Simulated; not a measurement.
# Ga2Pt: structure types compared, part 2 of 2

Aim: relax 2 candidate structures of Ga2Pt by the same steps and rank them by energy.

DFT PBE, scalar-relativistic, plane waves, PAW.

### Step 6. Probe: one point at the start (candidate B)

File input.yaml:

```yaml
crystal:
  lattice:
    - [0.0, 3.7303468703, 3.7303468703]
    - [3.7303468703, 0.0, 3.7303468703]
    - [3.7303468703, 3.7303468703, 0.0]
  atoms:
    - { symbol: Ga, position: [0.625, 0.625, 0.625] }
    - { symbol: Ga, position: [0.125, 0.625, 0.625] }
    - { symbol: Ga, position: [0.625, 0.625, 0.125] }
    - { symbol: Ga, position: [0.625, 0.125, 0.625] }
    - { symbol: Pt, position: [0.0, 0.0, 0.0] }
    - { symbol: Pt, position: [0.25, 0.25, 0.25] }
basis:
  ecutwfc: 420
kpoints:
  mp_grid: { grid: [4, 4, 4] }
hamiltonian:
  xc: pbe
scf:
  occupations: { method: gaussian, width: 0.1 }
  lower_state_search: "off"
output:
  forces: true
  stress: true
  eigenvalues: true
```

Command:

```bash
dft run input.yaml --threads 1 --pin off --max-ram 2560MiB --backend cpu --events-out ev --progress --plain --runs-dir out
```

What it wrote, cut to the lines that bear on the results:

```text
Warning: RAYON_NUM_THREADS=1 ignored (pool sized by the plan → 1); use --threads N
[...]
Pseudopotentials: kind: paw
Pseudopotential: Ga, paw, valence charge 13, recommended cutoff 420 eV (normal), Ga.paw
Pseudopotential: Pt, paw, valence charge 18, recommended cutoff 420 eV (normal), Pt.paw
Functional definition: PBE
[...]
Crystal: 6 atoms, lattice volume = 103.819 Å³
Basis set: ecut = 420 eV, 2085 PW (Γ), exchange–correlation on 72×72×72 points (8 copies of the dense FFT grid, shifted against one another)
Bands: 53, of which v1, the nominal top of the filled ones, is band 44 counted from 1 (43 counted from 0)
Symmetry: 48 space group operations
Space group: Fd-3m (ITA 227), of the structure as read, at distance tolerance 4.7e-5 Å
k-points: 8 of 64
[...]
SCF iter   1: F=—  HF=-40177.093930 eV  |F-HF|=—  |Δ(HF+E_count)|=         —  Δρ=3.62e-3  dr2=1.97e-2  ethr=1.77e-3  ⟨swp⟩=5.5  Hψ=1322  notcnv=0  defer=2
[...]
SCF iter   6: F=-40177.091303 eV  HF=-40177.091303 eV  |F-HF|=3.02e-8  |Δ(HF+E_count)|=   2.69e-7  Δρ=9.54e-6  dr2=8.58e-8  ethr=1.14e-10  ⟨swp⟩=5.6  Hψ=1925  notcnv=0
[...]
SCF converged after 6 iterations
Free energy (F): -40177.091303 eV
[...]
E sigma→0 (E₀):  -40177.083500 eV
Entropy (-TS):   -0.015607 eV (-2.601 meV/atom)
Fermi energy:    13.812559 eV
[...]
--- Forces (eV/Å), atoms counted from 1 ---
  atom   1  Ga     0.00000000    -0.00000000     0.00000000
  atom   2  Ga     0.00000000    -0.00000000     0.00000000
  atom   3  Ga     0.00000000     0.00000000    -0.00000000
  atom   4  Ga     0.00000000    -0.00000000     0.00000000
  atom   5  Pt    -0.00000000     0.00000000    -0.00000000
  atom   6  Pt    -0.00000000     0.00000000     0.00000000
[...]
--- Stress (GPa, compression-positive) ---
       -4.339118       0.000000       0.000000
        0.000000      -4.339118       0.000000
        0.000000       0.000000      -4.339118
  P = ⅓ Tr σ = -4.3391 GPa (-43.391 kbar)
--- Band table (eV; the first three rows and the last of 8) ---
[...]
```

It took 2.1 s on 1 thread of Arm Neoverse V2, shared host; peak memory 0.36 GiB.

From the probe: pressure -4.3 GPa, largest force 0.00 eV/Å, gap on this mesh none (metal). With stress or forces this large, a rough relaxation on a coarse mesh goes ahead of the careful one.

### Step 7. Rough relaxation on the coarse mesh (candidate B)

input.yaml, as its differences from that of step 6:

```diff
@@ -25 +25,6 @@
   eigenvalues: true
+relax:
+  adjacent_minimum: "off"
+  f_tol: 0.04
+  max_steps: 70
+  cell: { stress_tol: 0.4 }
```

Command:

```bash
dft run input.yaml --threads 1 --pin off --max-ram 2560MiB --backend cpu --events-out ev --progress --plain --runs-dir out
```

What it wrote:

```text
Warning: RAYON_NUM_THREADS=1 ignored (pool sized by the plan → 1); use --threads N
[... 9 set-up lines as earlier in the session ...]
Crystal: 6 atoms, lattice volume = 103.819 Å³
Basis set: ecut = 420 eV, 2085 PW (Γ), exchange–correlation on 72×72×72 points (8 copies of the dense FFT grid, shifted against one another)
Bands: 53, of which v1, the nominal top of the filled ones, is band 44 counted from 1 (43 counted from 0)
[... 2 set-up lines as earlier in the session ...]
k-points: 8 of 64
[... 8 set-up lines as earlier in the session ...]
SCF iter   1: F=—  HF=-40177.093930 eV  |F-HF|=—  |Δ(HF+E_count)|=         —  Δρ=3.62e-3  dr2=1.97e-2  ethr=1.77e-3  ⟨swp⟩=5.5  Hψ=1322  notcnv=0  defer=2
preconditioner: auto → Resta (q_TF=auto, 2.654 Å⁻¹)  ε∞=6.2  [insulator: Δε(μ)=0.217 eV  Ē_g=13.615 eV  σ=0.100 eV  W_gap=0.81  n_scr=26 (ndim 8)  ℏωp=30.9 eV  f_vac=0.000  D(μ)=3.04/eV (n_scr^D=14)  ε∞_Penn≈6.2]
SCF iter   2: F=—  HF=-40177.092544 eV  |F-HF|=—  |Δ(HF+E_count)|=   1.39e-3  Δρ=1.89e-3  dr2=5.51e-3  ethr=2.24e-5  ⟨swp⟩=2.0  Hψ=541  notcnv=0  defer=2
SCF iter   3: F=—  HF=-40177.091364 eV  |F-HF|=—  |Δ(HF+E_count)|=   1.18e-3  Δρ=3.19e-4  dr2=1.25e-4  ethr=6.26e-6  ⟨swp⟩=2.0  Hψ=531  notcnv=0  defer=2
SCF iter   4: F=—  HF=-40177.091316 eV  |F-HF|=—  |Δ(HF+E_count)|=   4.80e-5  Δρ=2.37e-4  dr2=3.02e-5  ethr=1.42e-7  ⟨swp⟩=2.0  Hψ=714  notcnv=0  defer=2
SCF iter   5: F=—  HF=-40177.091304 eV  |F-HF|=—  |Δ(HF+E_count)|=   1.20e-5  Δρ=6.76e-5  dr2=3.02e-6  ethr=3.44e-8  ⟨swp⟩=2.0  Hψ=621  notcnv=0  defer=2
SCF iter   6: F=-40177.091303 eV  HF=-40177.091303 eV  |F-HF|=3.03e-8  |Δ(HF+E_count)|=   2.70e-7  Δρ=9.54e-6  dr2=8.58e-8  ethr=1.14e-10  ⟨swp⟩=7.8  Hψ=2059  notcnv=0
SCF 1 converged in 6 iterations: F = -40177.091303 eV  dr2 = 8.58e-8
relax step   1: F+E_penalty+E_count = -40177.09130330 eV  Δ(F+E_penalty+E_count) = +0.000e0 eV  max|allowed force component| = 6.939e-18 eV/Å  Δτ_max = 0.0000 Å  P = -4.339 GPa  Ω = 103.819 Å³  (6 SCF iters, dr2 threshold 1.00e-7 eV, accepted)
Crystal: 6 atoms, lattice volume = 98.090 Å³
Basis set: ecut = 420 eV, 1917 PW (Γ), exchange–correlation on 72×72×72 points (8 copies of the dense FFT grid, shifted against one another)
[... 2 set-up lines as earlier in the session ...]
iter 1 solved again at ethr=1.49e-4 eV; its pass at ethr=3.10e-3 eV (dr2=1.32e-1 eV) is discarded
SCF iter   1: F=—  HF=-40177.194042 eV  |F-HF|=—  |Δ(HF+E_count)|=         —  Δρ=7.74e-3  dr2=1.34e-1  ethr=1.49e-4  ⟨swp⟩=1.4  Hψ=1776  notcnv=0
preconditioner: auto → Resta (q_TF=auto, 2.679 Å⁻¹)  ε∞=6.2  [insulator: Δε(μ)=0.156 eV  Ē_g=13.924 eV  σ=0.100 eV  W_gap=0.70  n_scr=26 (ndim 8)  ℏωp=31.8 eV  f_vac=0.000  D(μ)=4.15/eV (n_scr^D=26)  ε∞_Penn≈6.2]
SCF iter   2: F=—  HF=-40177.175692 eV  |F-HF|=—  |Δ(HF+E_count)|=   1.83e-2  Δρ=3.60e-3  dr2=3.15e-2  ethr=1.49e-4  ⟨swp⟩=1.0  Hψ=424  notcnv=0
SCF iter   3: F=—  HF=-40177.170053 eV  |F-HF|=—  |Δ(HF+E_count)|=   5.64e-3  Δρ=6.96e-4  dr2=6.74e-4  ethr=3.57e-5  ⟨swp⟩=2.0  Hψ=468  notcnv=0
SCF iter   4: F=—  HF=-40177.169926 eV  |F-HF|=—  |Δ(HF+E_count)|=   1.28e-4  Δρ=3.36e-4  dr2=6.13e-5  ethr=7.66e-7  ⟨swp⟩=2.0  Hψ=721  notcnv=0
SCF iter   5: F=—  HF=-40177.169876 eV  |F-HF|=—  |Δ(HF+E_count)|=   4.94e-5  Δρ=6.03e-5  dr2=1.58e-6  ethr=6.97e-8  ⟨swp⟩=2.0  Hψ=679  notcnv=0
SCF iter   6: F=-40177.169877 eV  HF=-40177.169877 eV  |F-HF|=8.08e-9  |Δ(HF+E_count)|=   9.86e-7  Δρ=1.03e-5  dr2=6.42e-8  ethr=6.82e-10  ⟨swp⟩=6.5  Hψ=1776  notcnv=0
SCF 2 converged in 6 iterations: F = -40177.169877 eV  dr2 = 6.42e-8
relax step   2: F+E_penalty+E_count = -40177.16987707 eV  Δ(F+E_penalty+E_count) = -7.857e-2 eV  max|allowed force component| = 6.284e-17 eV/Å  Δτ_max = 0.0000 Å  P = +0.379 GPa  Ω = 98.090 Å³  energy of the carried Pulay correction = +2.131e-3 eV  (6 SCF iters, dr2 threshold 6.00e-7 eV, accepted)
[... 1 set-up line as earlier in the session ...]
iter 1 solved again at ethr=1.54e-8 eV; its pass at ethr=3.10e-3 eV (dr2=1.35e-5 eV) is discarded
SCF iter   1: F=—  HF=-40177.167408 eV  |F-HF|=—  |Δ(HF+E_count)|=         —  Δρ=1.24e-4  dr2=3.89e-6  ethr=1.54e-8  ⟨swp⟩=3.0  Hψ=2528  notcnv=0
preconditioner: auto → Resta (q_TF=auto, 2.679 Å⁻¹)  ε∞=6.2  [insulator: Δε(μ)=0.147 eV  Ē_g=13.911 eV  σ=0.100 eV  W_gap=0.68  n_scr=26 (ndim 8)  ℏωp=31.8 eV  f_vac=0.000  D(μ)=4.35/eV (n_scr^D=26)  ε∞_Penn≈6.2]
SCF iter   2: F=—  HF=-40177.167427 eV  |F-HF|=—  |Δ(HF+E_count)|=   1.94e-5  Δρ=9.76e-5  dr2=3.66e-6  ethr=4.42e-9  ⟨swp⟩=2.1  Hψ=641  notcnv=0
SCF iter   3: F=—  HF=-40177.167427 eV  |F-HF|=—  |Δ(HF+E_count)|=   2.47e-7  Δρ=2.09e-5  dr2=1.47e-7  ethr=4.16e-9  ⟨swp⟩=2.0  Hψ=676  notcnv=0
SCF iter   4: F=—  HF=-40177.167427 eV  |F-HF|=—  |Δ(HF+E_count)|=   3.16e-7  Δρ=4.42e-6  dr2=9.99e-9  ethr=1.67e-10  ⟨swp⟩=2.0  Hψ=777  notcnv=0
iter 5 did not close the SCF: its close was put off for the readings that it lacked (scf_convergence_deferred on its scf_iter line)
SCF iter   5: F=-40177.167427 eV  HF=-40177.167427 eV  |F-HF|=5.53e-10  |Δ(HF+E_count)|=   2.11e-8  Δρ=1.04e-6  dr2=4.49e-10  ethr=1.14e-11  ⟨swp⟩=2.0  Hψ=691  notcnv=0
SCF iter   6: F=-40177.167427 eV  HF=-40177.167427 eV  |F-HF|=0.00e0  |Δ(HF+E_count)|=  9.02e-10  Δρ=1.75e-7  dr2=1.99e-11  ethr=1.00e-12  ⟨swp⟩=2.8  Hψ=1411  notcnv=0
SCF 3 converged in 6 iterations: F = -40177.167427 eV  dr2 = 1.99e-11
relax step   3: F+E_penalty+E_count = -40177.16742710 eV  Δ(F+E_penalty+E_count) = +2.450e-3 eV  max|allowed force component| = 6.129e-17 eV/Å  Δτ_max = 0.0000 Å  P = +0.391 GPa  Ω = 98.090 Å³  stress off target by 3.91e-1 GPa  SCF on the basis re-selected at this cell (its energy is not comparable with the rows above)  (6 SCF iters)
basis re-selected at this cell: Δ(F+E_penalty+E_count) = +2.450e-3 eV, ΔP = +0.012 GPa vs the last step (what re-selecting the basis moved, of the pressure what is left beyond the Pulay correction that the steps carried, after the strain that the cell walked since its last selection, with what the two solves' SCF thresholds leave and, on support functions, any second-order correction that the steps lacked; it is no measure of the basis error at this ecutwfc). This SCF's stress stands 3.91e-1 GPa from its target on what of the cell is left free (relax.cell.stress_tol is 4.00e-1 GPa) and its largest allowed force component is 6.13e-17 eV/Å (relax.f_tol is 4.00e-2 eV/Å): within both
SCF converged after 6 iterations
Free energy (F): -40177.167427 eV
Harris-Foulkes:  -40177.167427 eV  (|F-HF|=0.00e0)
Internal energy: -40177.145666 eV  (E = F + TS)
E sigma→0 (E₀):  -40177.156547 eV
Entropy (-TS):   -0.021761 eV (-3.627 meV/atom)
Fermi energy:    14.939505 eV
--- Per-component energies (eV) ---
  E_band       = -438.738020
  E_kinetic    = 1738.966748
  E_local      = -10059.808722  (includes V_loc(G=0)·N_el)
  E_nonlocal   = 2099.053485
  E_hartree    = 4418.617813
  E_xc         = -800.249858
  E_vxc        = -837.714880  (∫ρ·V_xc dr)
  E_paw        = -26860.422554  (= ΣΔE_a)
  E_vpaw       = -2216.470333  (= ΣTr[D̂ρ^β])
  E_aug_tail   = -0.000029  (compensation charges beyond the density's cutoff)
  E_ewald      = -10713.302549
  E_smearing   = -0.021761  (= −TS)
  E_closure    = -0.000000  (closes the sum)
  Σ components = -40177.167427   (vs F -40177.167427, Δ=0.00e0)
--- Forces (eV/Å), atoms counted from 1 ---
  atom   1  Ga     0.00000000    -0.00000000    -0.00000000
  atom   2  Ga     0.00000000    -0.00000000    -0.00000000
  atom   3  Ga     0.00000000    -0.00000000    -0.00000000
  atom   4  Ga     0.00000000    -0.00000000    -0.00000000
  atom   5  Pt     0.00000000    -0.00000000    -0.00000000
  atom   6  Pt    -0.00000000     0.00000000     0.00000000
  max |Σ_I F_I| component: 9.25e-18 eV/Å
--- Stress (GPa, compression-positive) ---
        0.391408       0.000000      -0.000000
        0.000000       0.391408       0.000000
       -0.000000       0.000000       0.391408
  P = ⅓ Tr σ = 0.3914 GPa (3.914 kbar)
--- Band table (eV; the first three rows and the last of 8) ---
  k-point 0: bands = ["-82.9674", "-82.9647", "-37.2291", "-37.2291", "-37.2291", "-37.2001", "-37.2001", "-37.2001", "-1.0530", "-0.7548", "-0.7548", "-0.7548", "-0.6857", "-0.6857", "-0.4649", "-0.4649", "-0.4649", "-0.2310", "-0.2310", "-0.2310", "-0.2107", "-0.2107", "-0.1709", "-0.1709", "-0.1709", "0.0186", "0.0186", "0.0186", "3.0410", "9.8275", "10.5403", "10.5403", "10.5418", "10.5418", "10.5418", "10.6972", "10.6972", "10.6972", "13.1580", "13.1580", "13.5883", "13.9899", "13.9899", "13.9899", "15.5143", "15.5143", "15.5143", "18.0395", "18.2470", "18.2470", "18.2470", "18.4085", "18.4085"]
  k-point 1: bands = ["-82.9671", "-82.9650", "-37.2303", "-37.2303", "-37.2278", "-37.2014", "-37.1989", "-37.1989", "-0.9699", "-0.7281", "-0.7134", "-0.7134", "-0.6245", "-0.6245", "-0.4669", "-0.4353", "-0.4353", "-0.2686", "-0.2672", "-0.2672", "-0.2320", "-0.2192", "-0.2192", "-0.1777", "-0.1777", "-0.0786", "-0.0786", "0.0186", "3.5401", "7.6721", "9.7559", "9.7559", "9.9687", "10.9396", "10.9396", "11.3577", "11.3577", "11.9100", "13.0938", "13.0938", "13.5710", "14.2501", "14.2501", "14.5540", "15.0340", "15.0340", "15.7946", "17.0377", "17.0377", "18.0557", "21.1967", "21.1967", "22.1087"]
  k-point 2: bands = ["-82.9667", "-82.9654", "-37.2314", "-37.2314", "-37.2264", "-37.2029", "-37.1979", "-37.1979", "-0.8859", "-0.6947", "-0.6947", "-0.6433", "-0.4683", "-0.4429", "-0.4429", "-0.4270", "-0.4152", "-0.4152", "-0.3337", "-0.3337", "-0.2759", "-0.2759", "-0.2330", "-0.2103", "-0.2103", "-0.1594", "-0.1594", "0.0186", "4.5637", "5.8216", "9.4501", "9.4501", "9.9440", "11.1896", "11.1896", "11.4138", "11.8686", "11.8686", "12.8871", "12.8871", "13.2551", "14.0847", "14.0847", "14.5924", "14.5924", "15.7462", "17.5263", "18.0376", "18.7090", "18.7090", "19.0817", "19.0817", "22.5304"]
  k-point 7: bands = ["-82.9660", "-82.9660", "-37.2336", "-37.2336", "-37.2147", "-37.2147", "-37.1956", "-37.1956", "-0.6739", "-0.6739", "-0.6544", "-0.6544", "-0.4802", "-0.4802", "-0.4664", "-0.4664", "-0.3713", "-0.3713", "-0.3435", "-0.3435", "-0.3006", "-0.3006", "-0.2345", "-0.2345", "-0.1834", "-0.1834", "-0.1517", "-0.1517", "5.5345", "5.5345", "8.1898", "8.1898", "10.9017", "10.9017", "11.6809", "11.6809", "12.1376", "12.1376", "12.6292", "12.6292", "12.7558", "12.7558", "14.5523", "14.5523", "15.4972", "15.4972", "18.6321", "18.6321", "19.3638", "19.3638", "21.0343", "21.0343", "22.7664"]
--- Relaxed structure (2 steps of the walk, 2 accepted, 1 SCFs on fresh bases) ---
  F+E_penalty+E_count = -40177.16742710 eV   max|allowed force component| = 6.129e-17 eV/Å   (the final SCF, on the basis selected at the relaxed cell)
  cell:  # Å, volume = 98.0899 Å³
    - [1.6241498354854693e-34, 3.6604239287345144, 3.6604239287345144]
    - [3.6604239287345144, 4.585834829606031e-34, 3.6604239287345144]
    - [3.6604239287345144, 3.6604239287345144, -1.9426105875414434e-34]
  atoms:
    - { symbol: Ga, position: [0.625, 0.625, 0.625] }
    - { symbol: Ga, position: [0.12499999999999989, 0.625, 0.625] }
    - { symbol: Ga, position: [0.625, 0.625, 0.12499999999999989] }
    - { symbol: Ga, position: [0.625, 0.12499999999999989, 0.625] }
    - { symbol: Pt, position: [1.3072102387862651e-33, -2.172708186243765e-34, -1.1752702037140364e-33] }
    - { symbol: Pt, position: [0.25, 0.25, 0.25] }
```

Run time: 7.5 s. Hardware: 1 thread of Arm Neoverse V2, shared host; peak memory 0.38 GiB.

Relaxation path:

| step | energy from step 1 (eV/cell) | largest force component (eV/Å) | pressure (GPa) | volume (Å³) |
| --- | --- | --- | --- | --- |
| 1 | 0.0000 | 0.0000 | -4.34 | 103.82 |
| 2 | -0.0786 | 0.0000 | 0.38 | 98.09 |
| 3 | -0.0761 | 0.0000 | 0.39 | 98.09 |

Step 1 is the start. Step 3 repeats the geometry before it on a plane-wave basis chosen anew for that cell, so its energy need not be comparable with the rows above.

Lengths and angles in the start's conventional setting:

|  | before | after | change |
| --- | --- | --- | --- |
| a (Å) | 7.461 | 7.321 | -1.9 % |
| b (Å) | 7.461 | 7.321 | -1.9 % |
| c (Å) | 7.461 | 7.321 | -1.9 % |
| volume (Å³/atom) | 17.30 | 16.35 | -5.5 % |
| shortest distance (Å) | 2.638 | 2.588 | -1.9 % |
| space group (0.01 Å) | Fd-3m | Fd-3m | same |

The run keeps the 48 symmetry operations of the start, so it could not have lowered the symmetry.

### Step 8. Full relaxation (candidate B)

File input.yaml:

```yaml
crystal:
  lattice:
    - [0.0, 3.6604239287, 3.6604239287]
    - [3.6604239287, 0.0, 3.6604239287]
    - [3.6604239287, 3.6604239287, 0.0]
  atoms:
    - { symbol: Ga, position: [0.125, 0.125, 0.125] }
    - { symbol: Ga, position: [0.625, 0.125, 0.125] }
    - { symbol: Ga, position: [0.125, 0.125, 0.625] }
    - { symbol: Ga, position: [0.125, 0.625, 0.125] }
    - { symbol: Pt, position: [0.5, 0.5, 0.5] }
    - { symbol: Pt, position: [0.75, 0.75, 0.75] }
basis:
  ecutwfc: 420
kpoints:
  mp_grid: { grid: [10, 10, 10] }
hamiltonian:
  xc: pbe
scf:
  occupations: { method: gaussian, width: 0.1 }
output:
  forces: true
  stress: true
  eigenvalues: true
relax:
  adjacent_minimum: "off"
  f_tol: 0.01
  max_steps: 80
  cell: { stress_tol: 0.05 }
```

Command:

```bash
dft run input.yaml --threads 1 --pin off --max-ram 2560MiB --backend cpu --events-out ev --progress --plain --runs-dir out
```

What it wrote, cut to the lines that bear on the results:

```text
Warning: RAYON_NUM_THREADS=1 ignored (pool sized by the plan → 1); use --threads N
[...]
[... 4 set-up lines as earlier in the session ...]
[...]
Crystal: 6 atoms, lattice volume = 98.090 Å³
Basis set: ecut = 420 eV, 1917 PW (Γ), exchange–correlation on 72×72×72 points (8 copies of the dense FFT grid, shifted against one another)
Bands: 53, of which v1, the nominal top of the filled ones, is band 44 counted from 1 (43 counted from 0)
[... 1 set-up line as earlier in the session ...]
Space group: Fd-3m (ITA 227), of the structure as read, at distance tolerance 4.6e-5 Å
k-points: 47 of 1000
[...]
SCF iter   1: F=—  HF=-40177.288237 eV  |F-HF|=—  |Δ(HF+E_count)|=         —  Δρ=2.54e-3  dr2=3.14e-3  ethr=1.77e-3  ⟨swp⟩=5.3  Hψ=7873  notcnv=0  defer=14
[...]
       -0.033887      -0.000000      -0.000000
       -0.000000      -0.033887      -0.000000
       -0.000000      -0.000000      -0.033887
  P = ⅓ Tr σ = -0.0339 GPa (-0.339 kbar)
--- Band table (eV; the first three rows and the last of 47) ---
[...]
--- Relaxed structure (2 steps of the walk, 2 accepted, 1 SCFs on fresh bases) ---
  F+E_penalty+E_count = -40177.28995901 eV   max|allowed force component| = 8.519e-17 eV/Å   (the final SCF, on the basis selected at the relaxed cell)
  cell:  # Å, volume = 98.4705 Å³
    - [3.8215290246716924e-35, 3.6651523622053808, 3.6651523622053808]
    - [3.6651523622053808, 7.961518801399359e-35, 3.6651523622053808]
    - [3.6651523622053808, 3.6651523622053808, -9.553822561679228e-36]
  atoms:
    - { symbol: Ga, position: [0.125, 0.125, 0.125] }
    - { symbol: Ga, position: [0.6249999999999998, 0.125, 0.125] }
    - { symbol: Ga, position: [0.125, 0.125, 0.6249999999999998] }
    - { symbol: Ga, position: [0.125, 0.6249999999999998, 0.125] }
    - { symbol: Pt, position: [0.5, 0.5, 0.5] }
    - { symbol: Pt, position: [0.7499999999999999, 0.7499999999999999, 0.7499999999999999] }
```

Run time: 36 s. Hardware: 1 thread of Arm Neoverse V2, shared host; peak memory 0.49 GiB.

Relaxation path:

```csv
step,energy from step 1 (eV/cell),largest force component (eV/Å),pressure (GPa),volume (Å³)
1,0.0000,0.0000,0.35,98.09
2,-0.0002,0.0000,-0.03,98.47
3,-0.0004,0.0000,-0.03,98.47
```

Step 1 is the start. Step 3 repeats the geometry before it on a plane-wave basis chosen anew for that cell, so its energy need not be comparable with the rows above.

Lengths and angles in the start's conventional setting:

|  | before | after | change |
| --- | --- | --- | --- |
| a (Å) | 7.321 | 7.330 | +0.1 % |
| b (Å) | 7.321 | 7.330 | +0.1 % |
| c (Å) | 7.321 | 7.330 | +0.1 % |
| volume (Å³/atom) | 16.35 | 16.41 | +0.4 % |
| shortest distance (Å) | 2.588 | 2.592 | +0.1 % |
| space group (0.01 Å) | Fd-3m | Fd-3m | same |

Forces and stress were held to the start's 48 operations: a distortion of lower symmetry was not tested.

### Step 9. Ranking

What follows sums up all 2 parts.

Formation energies count from the elements, computed with the same settings in runs not shown here.

| candidate | start | space group at the end | atoms | volume (Å³/atom) | energy above the lowest (meV/atom) | gap on the mesh (eV) | formation energy (eV/atom) |
| --- | --- | --- | --- | --- | --- | --- | --- |
| A | structure reported for this formula (Fm-3m, No. 225) | Fm-3m | 3 | 18.09 | 0.0 | 0.00 | -0.571 |
| B | cubic Laves (C15) type (Fd-3m, No. 227) | Fd-3m | 6 | 16.41 | 709.8 | 0.00 | +0.139 |

In words: The lowest is A, in Fm-3m; B follows 710 meV/atom higher. Other structures, not tried here, may lie lower. With -0.57 eV/atom the lowest lies under the elements, which doesn't yet make it stable against other compounds of them. Spin-orbit coupling is left out for Pt.
